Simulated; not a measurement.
# H4NO2STa: a spread of methods and bases, part 2 of 2

Gaussian basis; the settings change from run to run. The steps go on from the part before.

## Step 6: wB97M-V/ANO-RCC-VTZP

Options: charge -1, multiplicity 2.

Input file in.yaml:

```yaml
crystal:
  periodic: [false, false, false]
  atoms:
    - {symbol: N, position_ang: [-0.277725, 0.759416, -1.429866]}
    - {symbol: Ta, position_ang: [0.136887, -0.037729, 0.322153]}
    - {symbol: O, position_ang: [1.115235, -1.645683, 0.067589]}
    - {symbol: O, position_ang: [-1.480664, -0.508626, 1.199234]}
    - {symbol: S, position_ang: [1.268355, 1.444912, 1.427858]}
    - {symbol: H, position_ang: [-0.800091, 0.288210, -2.155076]}
    - {symbol: H, position_ang: [-0.004479, 1.682517, -1.729223]}
    - {symbol: H, position_ang: [2.019356, -1.870494, 0.288392]}
    - {symbol: H, position_ang: [-1.888273, -0.158822, 1.991839]}
basis:
  gaussian: {orbitals: ANO-RCC-VTZP}
total_charge: -1
magnetization: {spin_polarized: true, initial_magnetization: 1}
hamiltonian: {xc: {name: wB97M-V}}
```

On the command line:

```bash
dft run in.yaml --threads 2 --pin off --events-out ev --progress --plain --max-ram 32768MiB --backend cuda --devices 0, --max-vram 18GiB
```

The program printed:

```text
Functional definition: wB97M-V
  name "wB97M-V"
  cite "Mardirossian & Head-Gordon, J. Chem. Phys. 144, 214110 (2016) doi:10.1063/1.4952647"
  cite "Becke, J. Chem. Phys. 107, 8554 (1997) doi:10.1063/1.475007"
  cite "Vydrov & Van Voorhis, J. Chem. Phys. 133, 244103 (2010) doi:10.1063/1.3521275"
  # Of w^i u^j: cxij and so on, Table III.
  parameter omega = 0.3/bohr
  parameter cx = 0.15
  parameter cx01 = 1.007
  parameter cx10 = 0.259
  parameter css00 = 0.443
  parameter css04 = -1.437
  parameter css10 = -4.535
  parameter css20 = -3.390
  parameter css43 = 4.278
  parameter cos00 = 1.000
  parameter cos10 = 1.358
  parameter cos20 = 2.924
  parameter cos21 = -8.812
  parameter cos60 = -1.390
  parameter cos61 = 9.142
  parameter b = 6.0
  parameter c = 0.01
  gx(w, u) = 1 - cx + cx01*u + cx10*w
  gss(w, u) = css00 + css04*u^4 + css10*w + css20*w^2 + css43*w^4*u^3
  gos(w, u) = cos00 + cos10*w + (cos20 + cos21*u)*w^2 + (cos60 + cos61*u)*w^6
  exchange = spin_sum(e_x_unif_sr(omega)*gx(b97_w, b97_u_x)) + cx*exact_x_sr(omega) + exact_x_lr(omega)
  correlation = spin_sum(e_c_pw_mod_same_spin*gss(b97_w, b97_u_same))
      + integral(e_c_pw_mod_opposite_spin*gos(b97_w_opposite, b97_u_opposite)) + vv10(b, c)
2427 factors; their error is unknown
395 factors; integrals over basis functions are off by at most 1.0e-5 eV
mean field evaluation 1: about -441175.4275 eV, gradient 5.8e1 eV
mean field evaluation 2: about -441152.4750 eV, gradient 1.2e2 eV
mean field evaluation 4: about -441185.9171 eV, gradient 4.6e0 eV
mean field evaluation 8: about -441185.9982 eV, gradient 2.6e-1 eV
mean field evaluation 16: about -441186.4469 eV, gradient 7.3e-2 eV
mean field evaluation 32: about -441186.6957 eV, gradient 5.8e-6 eV
mean field -441186.69572760 eV, -16213.3120209064 hartree, gradient 5.7e-6 eV, S^2 0.753729; 6 other end points of the search recorded, 0 dependent functions left out
reference -441186.69579946 eV, -16213.3120235472 hartree; 59, 58 occupied and 225, 226 virtual orbitals, 2427 factors
Total energy: -441186.69579946 eV, -16213.3120235472 hartree
Relativity: scalar
```

Run time: 20 s. Hardware: 1 × H100 (card shared with other runs) with 2 threads of AMD EPYC 7R13, shared host; peak host memory 1.6 GiB.

⟨S²⟩ 0.754.

## Step 7: RPBE/def2-mTZVP

Set apart from the defaults: atoms shaken by 0.15 Å, a grid of angular degree 11.

Input file in.yaml:

```yaml
crystal:
  periodic: [false, false, false]
  atoms:
    - {symbol: N, position_ang: [-0.226018, 0.646145, -1.182285]}
    - {symbol: Ta, position_ang: [0.195401, 0.047818, 0.366028]}
    - {symbol: O, position_ang: [1.032768, -1.639683, 0.229590]}
    - {symbol: O, position_ang: [-1.289376, -0.602679, 0.912933]}
    - {symbol: S, position_ang: [1.519454, 1.432639, 1.314755]}
    - {symbol: H, position_ang: [-0.921001, 0.375970, -2.235251]}
    - {symbol: H, position_ang: [0.023294, 1.748068, -2.012544]}
    - {symbol: H, position_ang: [1.892870, -1.898092, 0.260756]}
    - {symbol: H, position_ang: [-1.588849, -0.077546, 1.955995]}
basis:
  gaussian: {orbitals: def2-mTZVP, final_grid: {core_spheres: 5, valence_spheres: 4, degree: 11}}
hamiltonian: {xc: {name: RPBE}}
```

On the command line:

```bash
dft run in.yaml --threads 2 --pin off --events-out ev --progress --plain --max-ram 32768MiB --backend cpu
```

The program printed:

```text
Functional definition: RPBE
  name "RPBE"
  cite "Hammer, Hansen & Nørskov, Phys. Rev. B 59, 7413 (1999) doi:10.1103/PhysRevB.59.7413"
  cite "Perdew, Burke & Ernzerhof, Phys. Rev. Lett. 77, 3865 (1996) doi:10.1103/PhysRevLett.77.3865"
  parameter kappa = 0.804
  parameter beta = 0.06672455060314922
  exchange = rpbe_x(kappa = kappa, mu = beta*pi^2/3)
  correlation = pbe_c(beta = beta)
1181 factors; their error is unknown
mean field evaluation 1: about -18015.5608 eV, gradient 1.1e2 eV
mean field evaluation 2: about -17854.4372 eV, gradient 2.6e2 eV
mean field evaluation 4: about -18033.3919 eV, gradient 4.4e1 eV
mean field evaluation 8: about -18038.4580 eV, gradient 1.7e0 eV
mean field evaluation 16: about -18038.4612 eV, gradient 4.5e-3 eV
mean field -18038.46124868 eV, -662.9012239807 hartree, gradient 3.2e-5 eV, S^2 0.000000; 0 other end points of the search recorded, 0 dependent functions left out
reference -18038.46127801 eV, -662.9012250585 hartree; 28, 28 occupied and 109, 109 virtual orbitals, 1181 factors
Total energy: -18038.46127801 eV, -662.9012250585 hartree
```

Wall time 1.2 s (2 threads of AMD EPYC 7R13, shared host).

## Step 8: r2SCANh/x2c-TZVPPall

This run has unrestricted orbitals, high accuracy.

Input file in.yaml:

```yaml
crystal:
  periodic: [false, false, false]
  atoms:
    - {symbol: N, position_ang: [-0.277725, 0.759416, -1.429866]}
    - {symbol: Ta, position_ang: [0.136887, -0.037729, 0.322153]}
    - {symbol: O, position_ang: [1.115235, -1.645683, 0.067589]}
    - {symbol: O, position_ang: [-1.480664, -0.508626, 1.199234]}
    - {symbol: S, position_ang: [1.268355, 1.444912, 1.427858]}
    - {symbol: H, position_ang: [-0.800091, 0.288210, -2.155076]}
    - {symbol: H, position_ang: [-0.004479, 1.682517, -1.729223]}
    - {symbol: H, position_ang: [2.019356, -1.870494, 0.288392]}
    - {symbol: H, position_ang: [-1.888273, -0.158822, 1.991839]}
basis:
  gaussian: {orbitals: x2c-TZVPPall}
magnetization: {spin_polarized: true, initial_magnetization: 0}
hamiltonian: {xc: {name: r2SCANh}}
accuracy: high
```

On the command line:

```bash
dft run in.yaml --threads 2 --pin off --events-out ev --progress --plain --max-ram 32768MiB --backend cuda --devices 0, --max-vram 18GiB
```

The program printed:

```text
Functional definition: r2SCANh
  name "r2SCANh"
  cite "Bursch, Neugebauer, Ehlert & Grimme, J. Chem. Phys. 156, 134105 (2022) doi:10.1063/5.0086040"
  cite "Furness, Kaplan, Ning, Perdew & Sun, J. Phys. Chem. Lett. 11, 8208 (2020) doi:10.1021/acs.jpclett.0c02405"
  cite "Furness, Kaplan, Ning, Perdew & Sun, J. Phys. Chem. Lett. 11, 9248 (2020) doi:10.1021/acs.jpclett.0c03077"
  parent r2scan
  parameter a = 0.1
  parameter k0 = 0.174
  parameter k1 = 0.065
  parameter a1 = 4.9479
  exchange = (1 - a)*r2scan_x(k0 = k0, k1 = k1, a1 = a1) + a*exact_x
  correlation = r2scan_c
4845 factors; integrals over basis functions are off by at most 1.0e-7 eV
mean field evaluation 1: about -441199.1249 eV, gradient 7.5e1 eV
mean field evaluation 2: about -441116.9014 eV, gradient 1.7e2 eV
mean field evaluation 4: about -441214.2318 eV, gradient 2.3e1 eV
mean field evaluation 8: about -441216.5525 eV, gradient 7.1e-1 eV
mean field evaluation 16: about -441216.5986 eV, gradient 7.3e-4 eV
mean field -441216.59862178 eV, -16214.4109319983 hartree, gradient 3.2e-8 eV, S^2 0.000000; 0 other end points of the search recorded, 0 dependent functions left out
reference -441216.59862929 eV, -16214.4109322743 hartree; 58, 58 occupied and 230, 230 virtual orbitals, 4845 factors
Total energy: -441216.59862929 eV, -16214.4109322743 hartree
Relativity: scalar
```

Run time: 12 s. Hardware: 1 × H100 (card shared with other runs) with 2 threads of AMD EPYC 7R13, shared host; peak host memory 1.7 GiB.

⟨S²⟩ 0.000.

## Step 9: PBE-QIDH/def2-TZVP

This run has a grid of angular degree 23.

Edit in.yaml of step 8 so:

```diff
@@ -13,5 +13,3 @@
 basis:
-  gaussian: {orbitals: x2c-TZVPPall}
-magnetization: {spin_polarized: true, initial_magnetization: 0}
-hamiltonian: {xc: {name: r2SCANh}}
-accuracy: high
+  gaussian: {orbitals: def2-TZVP, final_grid: {core_spheres: 8, valence_spheres: 7, degree: 23}}
+hamiltonian: {xc: {name: PBE-QIDH}}
```

On the command line:

```bash
dft run in.yaml --threads 2 --pin off --events-out ev --progress --plain --max-ram 32768MiB --backend cpu
```

The program printed:

```text
Functional definition: PBE-QIDH
  name "PBE-QIDH"
  cite "Brémond, Sancho-García, Pérez-Jiménez & Adamo, J. Chem. Phys. 141, 031101 (2014) doi:10.1063/1.4890314"
  cite "Perdew, Burke & Ernzerhof, Phys. Rev. Lett. 77, 3865 (1996) doi:10.1103/PhysRevLett.77.3865"
  parameter a = 3^(-1/3)
  parameter c = 1/3
  exchange = (1 - a)*pbe_x + a*exact_x
  correlation = (1 - c)*pbe_c + c*(mp2_os + mp2_ss)
1392 factors; integrals over basis functions are off by at most 1.1e-3 eV
mean field evaluation 1: about -18006.3188 eV, gradient 7.5e1 eV
mean field evaluation 2: about -18006.5077 eV, gradient 7.5e1 eV
mean field evaluation 4: about -18015.9361 eV, gradient 1.3e1 eV
mean field evaluation 8: about -18016.3718 eV, gradient 1.3e0 eV
mean field evaluation 16: about -18016.3764 eV, gradient 9.4e-4 eV
mean field -18016.37643075 eV, -662.0896218915 hartree, gradient 3.8e-6 eV, S^2 0.000000; 0 other end points of the search recorded, 0 dependent functions left out
8 core orbitals not correlated: weight in the atoms' cores, before any rotation towards them, 1.000 or more for the frozen orbitals, at most 0.000 for the correlated occupied ones
reference -18016.37644295 eV, -662.0896223400 hartree; 20, 20 occupied and 166, 166 virtual orbitals, 1392 factors
second order -37.63068470 eV of doubles, -0.00000000 eV of singles
Total energy: -18028.92000452 eV, -662.5505897252 hartree
```

Wall time 5.5 s (2 threads of AMD EPYC 7R13, shared host).

## Step 10: B3LYP/def2-TZVPP

This run has D3(BJ) with three-body dispersion.

Edit in.yaml of step 9 so:

```diff
@@ -13,3 +13,3 @@
 basis:
-  gaussian: {orbitals: def2-TZVP, final_grid: {core_spheres: 8, valence_spheres: 7, degree: 23}}
-hamiltonian: {xc: {name: PBE-QIDH}}
+  gaussian: {orbitals: def2-TZVPP}
+hamiltonian: {xc: {name: B3LYP}, dispersion: d3bjatm}
```

Same command.

The program printed:

```text
Functional definition: B3LYP
  name "B3LYP"
  cite "Stephens, Devlin, Chabalowski & Frisch, J. Phys. Chem. 98, 11623 (1994) doi:10.1021/j100096a001"
  cite "Becke, Phys. Rev. A 38, 3098 (1988) doi:10.1103/PhysRevA.38.3098"
  cite "Lee, Yang & Parr, Phys. Rev. B 37, 785 (1988) doi:10.1103/PhysRevB.37.785"
  cite "Vosko, Wilk & Nusair, Can. J. Phys. 58, 1200 (1980) doi:10.1139/p80-159"
  parameter a0 = 0.2
  parameter ax = 0.72
  parameter ac = 0.81
  exchange = (1 - a0 - ax)*slater_x + ax*b88_x + a0*exact_x
  correlation = (1 - ac)*vwn_rpa_c + ac*lyp_c
1363 factors; their error is unknown
mean field evaluation 1: about -18027.6323 eV, gradient 1.1e2 eV
mean field evaluation 2: about -17955.4315 eV, gradient 2.2e2 eV
mean field evaluation 4: about -18044.5859 eV, gradient 2.8e1 eV
mean field evaluation 8: about -18046.6285 eV, gradient 2.2e-1 eV
mean field evaluation 16: about -18046.6494 eV, gradient 3.7e-4 eV
mean field -18046.64935620 eV, -663.2021313822 hartree, gradient 4.2e-5 eV, S^2 0.000000; 0 other end points of the search recorded, 0 dependent functions left out
reference -18046.64961673 eV, -663.2021409563 hartree; 28, 28 occupied and 219, 219 virtual orbitals, 1363 factors
Total energy: -18047.04031926 eV, -663.2164990097 hartree
```

Run time: 5.5 s. Hardware: 2 threads of AMD EPYC 7R13, shared host.

## Step 11: The runs in one table

```csv
level,charge,multiplicity,geometry,functions,energy (eV),time
r2SCANh/def2-mTZVPP,0,1,relaxed,155,-18040.855,15 s
B97M-V/def2-TZVP,0,3,relaxed,194,-18036.894,4.9 min
PBE/ANO-RCC-VTZP,0,1,shaken,284,-441206.165,12 s
rPW86-PBE/ANO-RCC-VTZP,0,1,"relaxed, point charge",284,-441308.643,2.1 min
wB97M-V/ANO-RCC-VTZP,-1,2,relaxed,284,-441186.696,20 s
RPBE/def2-mTZVP,0,1,shaken,137,-18038.461,1.2 s
r2SCANh/x2c-TZVPPall,0,1,relaxed,288,-441216.599,12 s
PBE-QIDH/def2-TZVP,0,1,relaxed,194,-18028.920,5.5 s
B3LYP/def2-TZVPP,0,1,relaxed,247,-18047.040,5.5 s
```

## Step 12: Summary of results

This closing draws on all 2 parts.

| quantity | value |
| --- | --- |
| runs | 9 |
| quickest | RPBE/def2-mTZVP, 1.2 s |
| slowest | B97M-V/def2-TZVP, 4.9 min |
| spread of total energies, same state and geometry | 423187.7 eV |

In words: B97M-V/def2-TZVP took 245 times as long as RPBE/def2-mTZVP. The jobs differ in tasks and options as well as level. The totals spread over 423188 eV; they can't be compared across methods or bases. Some of these runs are scalar-relativistic and others not, which shifts the totals of all-electron atoms past neon by eV; core potentials, where a basis has them, take the core out of the total altogether. At the PBE0-D4/def2-TZVP geometry and in the same state, runs without warnings or point charges leave forces up to 0.42 eV/Å (r2SCANh/def2-mTZVPP), against 6.7 eV/Å where the atoms were moved.
